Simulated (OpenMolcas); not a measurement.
# Eu³⁺ among point charges: CASSCF levels and susceptibility

How does a field of 12 point charges split the states of Eu³⁺, and what χT follows?

Method: state-averaged CASSCF, spin-orbit coupling by RASSI with atomic mean-field integrals. Code: OpenMolcas 26.06.

### Step 1. Starting point

* Species: Eu³⁺ (europium, Z = 63, 60 electrons)
* Basis: ANO-RCC-VDZP [7s6p4d2f1g], 68 functions
* Scalar Hamiltonian: DKH2, point nucleus
* Inactive shells: 1s 2s 2p 3s 3p 3d 4s 4p 4d 5s 5p
* Active space: 6 electrons in 7 orbitals (4f)
* Some configurations of this space: 4f6
* Orbitals: optimised for the highest spin of each parity, averaged over all roots

Outer shells as boxes (Hund's rule):

4f6
```
4f [↑ ][↑ ][↑ ][↑ ][↑ ][↑ ][  ]
```

The ion sits among 12 point charges of -1 e arranged as a cuboctahedron (Oh), 2.55 Å from the ion.

The work runs as a chain of OpenMolcas steps in one folder; each step below is one input file. Labels, J, g values, rates, χT and fits are worked out afterwards by a script from the matrices that RASSI stores. The input lists half of the charges; inversion (Group=XYZ) makes the rest.

### Step 2. One- and two-electron integrals

a.inp

```
&GATEWAY
Coord
1

Eu 0.0 0.0 0.0
Basis=ANO-RCC-VDZP
Group=XYZ
NoMove
AngMom=0.0 0.0 0.0
AMFI
XField
6 Angstrom 0
1.803122 1.803122 0.000000 -1.000000
1.803122 -1.803122 0.000000 -1.000000
0.000000 1.803122 1.803122 -1.000000
0.000000 1.803122 -1.803122 -1.000000
1.803122 0.000000 1.803122 -1.000000
1.803122 0.000000 -1.803122 -1.000000
&SEWARD
```

The run is started by

```console
> OMP_NUM_THREADS=1 MOLCAS_MEM=2252 MOLCAS_PROJECT=a pymolcas a.inp > a.log
```

The program printed:

```text
Basis set label: EU.ANO-RCC...7S6P4D2F1G.

      Electronic valence basis set:
      ------------------
      Associated Effective Charge  63.000000 au
      Associated Actual Charge     63.000000 au
      Nuclear Model: Point charge

      Shell  nPrim  nBasis  Cartesian Spherical Contaminant
         s      25       7        X
         p      22       6        X
         d      15       4                 X
         f      11       2                 X
         g       4       1                 X
                  Relativistic Douglas-Kroll-Hess integrals:
                    - DKH order of Hamiltonian: 2
                    - DKH order of Properties : 0
                  Atomic mean-field integrals
```

### Step 3. CASSCF: septets of even parity, 7 roots

a.inp

```
&RASSCF
FileOrb=start.orb
Symmetry=1
Spin=7
nActEl=6 0 0
Inactive=15 12
Ras2=0 7
CIRoot=7 7 1
SDav=7
CIMx=300
Iter=120 100
PrWF=0.3
OrbListing=Nothing
MaxOrb=0
>>> COPY $Project.JobIph JOB001
```

The run is started by

```console
> OMP_NUM_THREADS=1 MOLCAS_MEM=2252 MOLCAS_PROJECT=a pymolcas a.inp > a.log
```

start.orb holds the contracted functions of the basis, ordered by shell, or the orbitals of the step before.

The program printed (excerpt; [...] marks lines left out):

```text
[...]
      Number of active orbitals                  7
[...]
      Spin quantum number                      3.0
[...]
      Active orbitals                            0   7
[...]
      Number of CSFs                             7
      Number of root(s) required                 7
[...]
      Convergence after 11 iterations
[...]
      Natural orbitals and occupation numbers for root  1
      sym 2:   1.000000   1.000000   1.000000   1.000000   1.000000   1.000000  -0.000000
      Natural orbitals and occupation numbers for root  2
      sym 2:   1.000000   1.000000   0.000000   1.000000   1.000000   1.000000   1.000000
      Natural orbitals and occupation numbers for root  3
      sym 2:   1.000000   1.000000   1.000000   1.000000   1.000000  -0.000000   1.000000
::    RASSCF root number  1 Total energy: -10840.99981039
::    RASSCF root number  2 Total energy: -10840.99981039
::    RASSCF root number  3 Total energy: -10840.99981039
::    RASSCF root number  4 Total energy: -10840.99979775
::    RASSCF root number  5 Total energy: -10840.99929826
::    RASSCF root number  6 Total energy: -10840.99929826
::    RASSCF root number  7 Total energy: -10840.99929826
```

### Step 4. CASSCF: quintets of even parity, 140 roots

a.inp

```
&RASSCF
FileOrb=start.orb
Symmetry=1
Spin=5
nActEl=6 0 0
Inactive=15 12
Ras2=0 7
CIRoot=140 140 1
SDav=140
CIMx=300
Iter=120 100
PrWF=0.3
OrbListing=Nothing
MaxOrb=0
CIOnly
>>> COPY $Project.JobIph JOB002
```

The run is started by

```console
> OMP_NUM_THREADS=1 MOLCAS_MEM=2252 MOLCAS_PROJECT=a pymolcas a.inp > a.log
```

The program printed (excerpt; [...] marks lines left out):

```text
[...]
      Number of active orbitals                  7
[...]
      Spin quantum number                      2.0
[...]
      Active orbitals                            0   7
[...]
      Number of CSFs                           140
      Number of root(s) required               140
[...]
      Natural orbitals and occupation numbers for root  1
      sym 2:   0.854141   0.822824   0.937589   0.938256   0.788073   0.782154   0.876961
      Natural orbitals and occupation numbers for root  2
      sym 2:   0.865011   0.822824   0.794709   0.943831   0.942603   0.787209   0.843813
      Natural orbitals and occupation numbers for root  3
      sym 2:   0.905221   0.926078   0.774360   0.817896   0.782870   0.912516   0.881060
::    RASSCF root number  1 Total energy: -10840.88897007
::    RASSCF root number  2 Total energy: -10840.88897007
::    RASSCF root number  3 Total energy: -10840.88888358
[...]
::    RASSCF root number 27 Total energy: -10840.86710782
::    RASSCF root number 28 Total energy: -10840.86710782
::    RASSCF root number 29 Total energy: -10840.86710782
::    RASSCF root number 30 Total energy: -10840.86709233
```

CIOnly: the orbitals of an earlier block are kept, and only the CI is solved.

### Step 5. Reference wave functions, triplets of even parity, 162 roots

a.inp

```
&RASSCF
FileOrb=start.orb
Symmetry=1
Spin=3
nActEl=6 0 0
Inactive=15 12
Ras2=0 7
CIRoot=162 162 1
SDav=588
CIMx=300
Iter=120 100
PrWF=0.3
OrbListing=Nothing
MaxOrb=0
CIOnly
>>> COPY $Project.JobIph JOB003
```

The program printed (excerpt; [...] marks lines left out):

```text
[...]
      Number of active orbitals                  7
[...]
      Spin quantum number                      1.0
[...]
      Active orbitals                            0   7
[...]
      Number of CSFs                           588
      Number of root(s) required               162
[...]
      Natural orbitals and occupation numbers for root  1
      sym 2:   0.870592   0.875412   0.839257   0.863831   0.870877   0.842750   0.837280
      Natural orbitals and occupation numbers for root  2
      sym 2:   0.875506   0.870401   0.838964   0.870800   0.863945   0.837179   0.843205
      Natural orbitals and occupation numbers for root  3
      sym 2:   0.863689   0.875293   0.842402   0.870758   0.871028   0.839110   0.837719
::    RASSCF root number  1 Total energy: -10840.79545069
::    RASSCF root number  2 Total energy: -10840.79545069
::    RASSCF root number  3 Total energy: -10840.79545069
[...]
::    RASSCF root number 27 Total energy: -10840.78581726
::    RASSCF root number 28 Total energy: -10840.78581726
::    RASSCF root number 29 Total energy: -10840.78581726
::    RASSCF root number 30 Total energy: -10840.78580805
```

CIOnly: the orbitals of an earlier block are kept, and only the CI is solved.

### Step 6. State interaction with spin-orbit coupling

a.inp

```
&RASSI
NrOfJobIphs=3 7 77 3
1 2 3 4 5 6 7
1 2 3 4 5 6 7 8 9 10 11 12 13 14 15 16 17 18 19 20 21 22 23 24 25 26 27
28 29 30 31 32 33 34 35 36 37 38 39 40 41 42 43 44 45 46 47 48 49 50 51
52 53 54 55 56 57 58 59 60 61 62 63 64 65 66 67 68 69 70 71 72 73 74 75
76 77
1 2 3
IphNames
JOB001
JOB002
JOB003
EJob
SpinOrbit
DIPRint=1.0
SOCoupling=1000.0
Subsets=2
Property=9
'ANGMOM' 1 'ANGMOM' 2 'ANGMOM' 3 'MLTPL  1' 1 'MLTPL  1' 2 'MLTPL  1' 3
'AMFI' 1 'AMFI' 2 'AMFI' 3
SOProperty=3
'ANGMOM' 1 'ANGMOM' 2 'ANGMOM' 3
```

The program printed (excerpt; [...] marks lines left out):

```text
SPIN-FREE ENERGIES:
  (Shifted by EMIN (a.u.) =     -10840.9998103884)
 SF State       Relative EMIN(au)   Rel lowest level(eV)    D:o, cm**(-1)      L_eff
     1             0.0000000000        0.0000000000              0.0000         3.0
     2             0.0000000000        0.0000000000              0.0000         3.0
     3             0.0000000000        0.0000000000              0.0000         3.0
     4             0.0000126340        0.0003437893              2.7728         3.0
     5             0.0005121277        0.0139357035            112.3990         3.0
     6             0.0005121277        0.0139357035            112.3990         3.0
     7             0.0005121277        0.0139357035            112.3990         3.0
     8             0.1108403232        3.0161188474          24326.6391         2.0
     9             0.1108403232        3.0161188474          24326.6391         2.0
    10             0.1109268087        3.0184722354          24345.6204         2.0
[...]
Eigenvalues of complex Hamiltonian:
   -----------------------------------
  (Shifted by EMIN (a.u.) =     -10840.9998103884)
 SO State       Relative EMIN(au)   Rel lowest level(eV)    D:o, cm**(-1)     J-value
     1            -0.0177129619        0.0000000000              0.0000         0.0
     2            -0.0160181330        0.0461186444            371.9720         0.6
     3            -0.0160181330        0.0461186440            371.9719         1.0
     4            -0.0160181330        0.0461186440            371.9719         0.6
     5            -0.0130303851        0.1274194060           1027.7068         1.8
     6            -0.0130303851        0.1274194060           1027.7068         1.0
     7            -0.0130303851        0.1274194058           1027.7068         1.8
     8            -0.0128441569        0.1324869359           1068.5792         1.3
     9            -0.0128441569        0.1324869355           1068.5792         1.8
    10            -0.0089788525        0.2376672251           1916.9154         2.0
    11            -0.0089788525        0.2376672250           1916.9154         2.1
[...]
```

These steps took 56 s in all on 1 thread, shared host.

States without spin-orbit coupling:

| state | degeneracy | E (cm-1) | free-ion L (%) |
| --- | --- | --- | --- |
| 7T2 | 3 | 0 | F (100) |
| 7A2 | 1 | 3 | F (100) |
| 7T1 | 3 | 112 | F (100) |
| 5E | 2 | 24327 | D (100) |
| 5T2 | 3 | 24346 | D (100) |
| 5A1 | 1 | 27768 | L (100) |
| 5T1 | 3 | 27777 | L (100) |
| 5E | 2 | 27784 | L (100) |
| 5T2 | 3 | 27815 | L (100) |
| 5T1 | 3 | 27874 | L (100) |
| 5E | 2 | 27887 | L (100) |
| 5T2 | 3 | 27895 | L (100) |
| 5T2 | 3 | 29078 | G (100) |
| 5A1 | 1 | 29121 | G (100) |
| 5T1 | 3 | 29125 | G (100) |
| 5E | 2 | 29128 | G (100) |
| 5T1 | 3 | 33582 | H (100) |
| 5E | 2 | 33602 | H (100) |
| 5T2 | 3 | 33634 | H (100) |
| 5T1 | 3 | 33690 | H (100) |

With spin-orbit coupling:

| E (cm-1) | Degeneracy | Label | 2S+1 | J | abs mJ (%) |
| --- | --- | --- | --- | --- | --- |
| 0.0 | 1 | A1 | 7 | 0.01 | 0 (100) |
| 372.0 | 3 | T1 | 7 | 1.00 | 1 (67) |
| 1028 | 3 | T2 | 7 | 2.00 | 1 (67) |
| 1069 | 2 | E | 7 | 2.00 | 2 (50) |
| 1917 | 3 | T1 | 7 | 3.00 | 3 (42) |
| 1934 | 1 | A2 | 7 | 3.00 | 2 (100) |
| 1936 | 3 | T2 | 7 | 3.00 | 1 (42) |
| 2923 | 2 | E | 7 | 4.00 | 2 (50) |
| 2935 | 3 | T1 | 7 | 4.00 | 1 (58) |
| 2953 | 1 | A1 | 7 | 4.00 | 0 (58) |
| 2990 | 3 | T2 | 7 | 4.00 | 3 (58) |
| 4051 | 3 | T1 | 7 | 5.00 | 5 (33) |
| 4092 | 3 | T2 | 7 | 5.00 | 2 (33) |
| 4093 | 2 | E | 7 | 5.00 | 2 (50) |
| 4107 | 3 | T1 | 7 | 5.00 | 3 (60) |
| 5293 | 1 | A1 | 7 | 6.00 | 4 (87) |
| 5300 | 3 | T1 | 7 | 6.00 | 4 (33) |
| 5309 | 3 | T2 | 7 | 6.00 | 5 (37) |
| 5329 | 1 | A2 | 7 | 6.00 | 2 (69) |
| 5346 | 3 | T2 | 7 | 6.00 | 1 (54) |
| 5350 | 2 | E | 7 | 6.00 | 0 (44) |
| 20765 | 1 | A1 | 5 | 0.00 | 0 (100) |
| 22309 | 3 | T1 | 5 | 1.00 | 1 (67) |
| 24954 | 2 | E | 5 | 2.00 | 2 (50) |

The table of states holds 20 of 35 computed; the rest, higher up, is left out.

Powder χT (cm³ K/mol): 0.01 at 2 K, 0.03 at 5 K, 0.05 at 10 K, 0.11 at 20 K, 0.27 at 50 K, 0.55 at 100 K, 0.80 at 150 K, 1.01 at 200 K, 1.17 at 250 K, 1.30 at 300 K.

### Step 7. Outcome

```
                                            quantity                            value
                                              method                           CASSCF
                              spin-free ground state  7T2, 3-fold in its orbital part
first state of the same spin within the active space                 7A2 at 2.77 cm⁻¹
                                        lowest level                        1-fold A1
                                          next level                       372.0 cm⁻¹
                                         χT at 300 K                   1.30 cm³ K/mol
                           effective moment at 300 K                          3.22 μB
```

What this shows: The spin-free ground state (7T2) comes to 100 % from free-ion F terms and keeps the highest spin of the shell. The quintets, triplets rest on orbitals optimised for another spin in at least one step, which raises them against the optimised states. Not all states of the active space went into the spin-orbit step. High states of lower spin are left out of the spin-orbit mixing, and CASSCF puts spin-flip levels too high. This is an electrostatic model: the charges have no orbitals.
